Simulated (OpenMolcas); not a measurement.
# Mn³⁺ among point charges: CASSCF and CASPT2 levels and susceptibility, part 2 of 2

How does a field of 6 point charges split the states of Mn³⁺, and what χT follows?

OpenMolcas 26.06; ANO-RCC-VDZP, DKH2, active space 4 electrons in 5 orbitals (3d), orbitals: per spin and parity. Surroundings: 6 point charges of -1 e arranged as a trigonal antiprism (D3d), 1.83 Å from the ion, with a polar angle of 64.6° against the regular 54.74°. Earlier steps stand in the parts before.

### Step 7. CASPT2: IPEA 0.25, imaginary shift 0.1 (closed shells correlated: 3s 3p)

The input, a.inp:

```
>>> COPY JOB001 $Project.JobIph
&CASPT2
Multistate=5 1 2 3 4 5
NoMult
Frozen=2 3
IPEA=0.25
Imaginary=0.1
MaxIter=60
WThr=0.0 0.3 0.05
PrWF=0.5
NoMix
>>> COPY JOB002 $Project.JobIph
&CASPT2
Multistate=45 1 2 3 4 5 6 7 8 9 10 11 12 13 14 15 16 17 18 19 20 21 22
23 24 25 26 27 28 29 30 31 32 33 34 35 36 37 38 39 40 41 42 43 44 45
NoMult
Frozen=2 3
IPEA=0.25
Imaginary=0.1
MaxIter=60
WThr=0.0 0.3 0.05
PrWF=0.5
NoMix
>>> COPY JOB003 $Project.JobIph
&CASPT2
Multistate=50 1 2 3 4 5 6 7 8 9 10 11 12 13 14 15 16 17 18 19 20 21 22
23 24 25 26 27 28 29 30 31 32 33 34 35 36 37 38 39 40 41 42 43 44 45 46
47 48 49 50
NoMult
Frozen=2 3
IPEA=0.25
Imaginary=0.1
MaxIter=60
WThr=0.0 0.3 0.05
PrWF=0.5
NoMix
```

Command:

```console
> OMP_NUM_THREADS=1 MOLCAS_MEM=1689 MOLCAS_PROJECT=a pymolcas a.inp > a.log
```

What it wrote:

```text
Orbital specifications:
      -----------------------

      Symmetry species                           1   2
                                                ag  au
      Frozen orbitals                            2   3
      Inactive orbitals                          1   3
      Active orbitals                            5   0
      Secondary orbitals                         7  13
      Deleted orbitals                           0   0
      Number of basis functions                 15  19
Type of calculation                        SS-CASPT2
      Fock operator                              state-specific
      IPEA shift                                 0.25
      Real shift                                 0.00
      Imaginary shift                            0.10
      The input orbitals will be transformed to quasi-canonical
Reference energy:       -1160.6247796310
      E2 (Non-variational):      -0.2616986916
      Shift correction:          -0.0000767834
      E2 (Variational):          -0.2617754750
      Total energy:           -1160.8865551060
      Residual norm:              0.0000009254
      Reference weight:           0.96037
      Contributions to the CASPT2 correlation energy
      Active & Virtual Only:         -0.0328945264
      One Inactive Excited:          -0.1275661333
      Two Inactive Excited:          -0.1012380319
Reference energy:       -1160.6247796001
      E2 (Non-variational):      -0.2615843777
      Shift correction:          -0.0000764058
      E2 (Variational):          -0.2616607835
      Total energy:           -1160.8864403836
      Residual norm:              0.0000008629
      Reference weight:           0.96043
      Contributions to the CASPT2 correlation energy
      Active & Virtual Only:         -0.0328181908
      One Inactive Excited:          -0.1275423298
      Two Inactive Excited:          -0.1012238571
::    CASPT2 Root  1     Total energy:  -1160.88655511
::    CASPT2 Root  2     Total energy:  -1160.88644038
::    CASPT2 Root  3     Total energy:  -1160.86561957
::    CASPT2 Root  4     Total energy:  -1160.86554087
::    CASPT2 Root  5     Total energy:  -1160.85531732
Orbital specifications:
      -----------------------

      Symmetry species                           1   2
                                                ag  au
      Frozen orbitals                            2   3
      Inactive orbitals                          1   3
      Active orbitals                            5   0
      Secondary orbitals                         7  13
      Deleted orbitals                           0   0
      Number of basis functions                 15  19
Type of calculation                        SS-CASPT2
      Fock operator                              state-specific
      IPEA shift                                 0.25
      Real shift                                 0.00
      Imaginary shift                            0.10
      The input orbitals will be transformed to quasi-canonical
Reference energy:       -1160.5223690058
      E2 (Non-variational):      -0.2659091712
      Shift correction:          -0.0000864673
      E2 (Variational):          -0.2659956384
      Total energy:           -1160.7883646442
      Residual norm:              0.0000007816
      Reference weight:           0.95905
      Contributions to the CASPT2 correlation energy
      Active & Virtual Only:         -0.0343216034
      One Inactive Excited:          -0.1329040897
      Two Inactive Excited:          -0.0986834781
Reference energy:       -1160.5190945789
      E2 (Non-variational):      -0.2659980945
      Shift correction:          -0.0000925390
      E2 (Variational):          -0.2660906334
      Total energy:           -1160.7851852123
      Residual norm:              0.0000002242
      Reference weight:           0.95873
      Contributions to the CASPT2 correlation energy
      Active & Virtual Only:         -0.0339637241
      One Inactive Excited:          -0.1338506285
      Two Inactive Excited:          -0.0981837419
::    CASPT2 Root  1     Total energy:  -1160.78836464
::    CASPT2 Root  2     Total energy:  -1160.78518521
::    CASPT2 Root  3     Total energy:  -1160.78506139
::    CASPT2 Root  4     Total energy:  -1160.77953384
::    CASPT2 Root  5     Total energy:  -1160.77952822
::    CASPT2 Root  6     Total energy:  -1160.78200077
::    CASPT2 Root  7     Total energy:  -1160.77975663
::    CASPT2 Root  8     Total energy:  -1160.77987444
::    CASPT2 Root  9     Total energy:  -1160.77416054
::    CASPT2 Root 10     Total energy:  -1160.78016860
::    CASPT2 Root 11     Total energy:  -1160.77227786
::    CASPT2 Root 12     Total energy:  -1160.77229847
::    CASPT2 Root 13     Total energy:  -1160.76955840
::    CASPT2 Root 14     Total energy:  -1160.76598666
::    CASPT2 Root 15     Total energy:  -1160.76566104
::    CASPT2 Root 16     Total energy:  -1160.76414931
::    CASPT2 Root 17     Total energy:  -1160.76105476
::    CASPT2 Root 18     Total energy:  -1160.76118376
::    CASPT2 Root 19     Total energy:  -1160.75617931
::    CASPT2 Root 20     Total energy:  -1160.75618787
::    CASPT2 Root 21     Total energy:  -1160.75711776
::    CASPT2 Root 22     Total energy:  -1160.75158713
::    CASPT2 Root 23     Total energy:  -1160.75168747
::    CASPT2 Root 24     Total energy:  -1160.75154960
::    CASPT2 Root 25     Total energy:  -1160.74493579
::    CASPT2 Root 26     Total energy:  -1160.74498078
::    CASPT2 Root 27     Total energy:  -1160.74307341
::    CASPT2 Root 28     Total energy:  -1160.74076690
::    CASPT2 Root 29     Total energy:  -1160.73844768
::    CASPT2 Root 30     Total energy:  -1160.73847147
Orbital specifications:
      -----------------------

      Symmetry species                           1   2
                                                ag  au
      Frozen orbitals                            2   3
      Inactive orbitals                          1   3
      Active orbitals                            5   0
      Secondary orbitals                         7  13
      Deleted orbitals                           0   0
      Number of basis functions                 15  19
Type of calculation                        SS-CASPT2
      Fock operator                              state-specific
      IPEA shift                                 0.25
      Real shift                                 0.00
      Imaginary shift                            0.10
      The input orbitals will be transformed to quasi-canonical
Reference energy:       -1160.4686586684
      E2 (Non-variational):      -0.2660831439
      Shift correction:          -0.0000836185
      E2 (Variational):          -0.2661667624
      Total energy:           -1160.7348254308
      Residual norm:              0.0000004144
      Reference weight:           0.95933
      Contributions to the CASPT2 correlation energy
      Active & Virtual Only:         -0.0323900976
      One Inactive Excited:          -0.1385919438
      Two Inactive Excited:          -0.0951011025
Reference energy:       -1160.4680848408
      E2 (Non-variational):      -0.2676525629
      Shift correction:          -0.0000900092
      E2 (Variational):          -0.2677425720
      Total energy:           -1160.7358274129
      Residual norm:              0.0000007362
      Reference weight:           0.95868
      Contributions to the CASPT2 correlation energy
      Active & Virtual Only:         -0.0328337115
      One Inactive Excited:          -0.1393740749
      Two Inactive Excited:          -0.0954447765
::    CASPT2 Root  1     Total energy:  -1160.73482543
::    CASPT2 Root  2     Total energy:  -1160.73582741
::    CASPT2 Root  3     Total energy:  -1160.73578119
::    CASPT2 Root  4     Total energy:  -1160.73673087
::    CASPT2 Root  5     Total energy:  -1160.73674205
::    CASPT2 Root  6     Total energy:  -1160.73484094
::    CASPT2 Root  7     Total energy:  -1160.72913964
::    CASPT2 Root  8     Total energy:  -1160.73475153
::    CASPT2 Root  9     Total energy:  -1160.73466761
::    CASPT2 Root 10     Total energy:  -1160.73078202
::    CASPT2 Root 11     Total energy:  -1160.72175802
::    CASPT2 Root 12     Total energy:  -1160.72200502
::    CASPT2 Root 13     Total energy:  -1160.72431202
::    CASPT2 Root 14     Total energy:  -1160.71511320
::    CASPT2 Root 15     Total energy:  -1160.71510355
::    CASPT2 Root 16     Total energy:  -1160.71877583
::    CASPT2 Root 17     Total energy:  -1160.71870273
::    CASPT2 Root 18     Total energy:  -1160.71007663
::    CASPT2 Root 19     Total energy:  -1160.70660356
::    CASPT2 Root 20     Total energy:  -1160.70673667
::    CASPT2 Root 21     Total energy:  -1160.69618155
::    CASPT2 Root 22     Total energy:  -1160.70614213
::    CASPT2 Root 23     Total energy:  -1160.69875559
::    CASPT2 Root 24     Total energy:  -1160.69403268
::    CASPT2 Root 25     Total energy:  -1160.69348313
::    CASPT2 Root 26     Total energy:  -1160.68190974
::    CASPT2 Root 27     Total energy:  -1160.68164193
::    CASPT2 Root 28     Total energy:  -1160.68150948
::    CASPT2 Root 29     Total energy:  -1160.66774567
::    CASPT2 Root 30     Total energy:  -1160.65965829
```

This run took 5.3 s in all on 1 thread, shared host.

SS-CASPT2: lowest energy less the reference's lowest, -0.2617 hartree; reference weights 0.947 to 0.962.

States without spin-orbit coupling:

| state | degeneracy | E (cm-1) | free-ion L (%) |
| --- | --- | --- | --- |
| 5E | 2 | 0 | D (100) |
| 5E | 2 | 4591 | D (100) |
| 5A1 | 1 | 6843 | D (100) |
| 3A2 | 1 | 21538 | H (74) |
| 3E | 2 | 22249 | H (82) |
| 3A1 | 1 | 22934 | H (65) |
| 3A2 | 1 | 23337 | P (58) |
| 3E | 2 | 23414 | H (59) |
| 3E | 2 | 23476 | H (90) |
| 3A2 | 1 | 24655 | H (82) |
| 3E | 2 | 25066 | H (68) |
| 3A2 | 1 | 25665 | F (89) |
| 3E | 2 | 26485 | H (37) |
| 3A1 | 1 | 26852 | F (72) |
| 3E | 2 | 27517 | F (58) |
| 3A1 | 1 | 28396 | G (82) |
| 3E | 2 | 28601 | G (34) |
| 3E | 2 | 29603 | G (61) |
| 3A2 | 1 | 29609 | F (72) |
| 3E | 2 | 31064 | G (60) |
| 3A2 | 1 | 31478 | G (67) |
| 3A1 | 1 | 31984 | G (80) |
| 3E | 2 | 32491 | G (82) |
| 1E | 2 | 32869 | I (75) |

With spin-orbit coupling:

```csv
E (cm-1),Degeneracy,Label,2S+1,g
0,1,A1,5,
0,1,A2,5,
170,2,E,5,0.00 0.00 0.52
340,2,E,5,0.00 0.00 3.41
510,1,A1,5,
510,1,A2,5,
680,2,E,5,0.00 0.00 11.25
4790,2,E,5,0.00 0.00 6.49
4820,1,A1,5,
4890,1,A2,5,
4930,2,E,5,0.00 0.00 1.68
5000,2,E,5,0.00 0.00 5.49
5100,2,,5,0.00 0.00 9.53
7220,2,E,5,0.00 0.00 7.99
7250,2,E,5,0.00 0.00 3.99
7250,1,A1,5,
21810,2,E,3,0.00 0.00 2.44
21840,1,A1,3,
22490,1,A1,3,
22510,2,E,3,0.00 0.00 2.07
22570,2,E,3,0.00 0.00 0.43
22590,1,A2,3,
23190,1,A1,3,
23250,2,E,3,0.00 0.00 3.86
```

Powder χT (cm³ K/mol): 0.64 at 2 K, 0.67 at 5 K, 0.70 at 10 K, 0.78 at 20 K, 1.01 at 50 K, 1.32 at 100 K, 1.57 at 150 K, 1.78 at 200 K, 1.96 at 250 K, 2.11 at 300 K.

### Step 8. The methods side by side

A. CASSCF
B. SS-CASPT2, IPEA 0.25, imaginary shift 0.1 (closed shells correlated: 3s 3p)

| method | ground state | first state of that spin (cm-1) | first gap with spin-orbit (cm-1) | χT at 300 K |
| --- | --- | --- | --- | --- |
| A | 5E | 5E 4320 | 0.2 | 2.11 |
| B | 5E | 5E 4591 | 0.2 | 2.11 |

### Step 9. Summary of results

The summary covers parts 1 to 2.

| quantity | value |
| --- | --- |
| method | SS-CASPT2, IPEA 0.25, imaginary shift 0.1 (closed shells correlated: 3s 3p) |
| spin-free ground state | 5E, 2-fold in its orbital part |
| first state of the same spin within the active space | 5E at 4590 cm⁻¹ |
| lowest level | 1-fold A1 |
| next level | 0.2 cm⁻¹ |
| χT at 300 K | 2.11 cm³ K/mol |
| effective moment at 300 K | 4.11 μB |

Cost by method:

| method | time of its own steps | time with the reference |
| --- | --- | --- |
| A. CASSCF | 25 s | 25 s |
| B. SS-CASPT2, IPEA 0.25, imaginary shift 0.1, +3s 3p | 5.3 s | 30 s |

Times are of one thread on a shared host.

**Reading.** The spin-free ground state (5E) comes to 100 % from free-ion D terms and keeps the highest spin of the shell. χT at 300 K is 2.11, against 3.01 cm³ K/mol for the spin alone, so spin-orbit coupling lowers it. An active space of the d shell alone favours high spin; real ions in strong fields can be low spin. CASPT2 does not keep the components of a term degenerate, and the means are used. The field of point charges can differ much from that of real complexes. With metal d orbitals alone active, the gaps between spin states are rough; where two lie within a few thousand cm-1, their order is open. This is an electrostatic model: the charges have no orbitals.
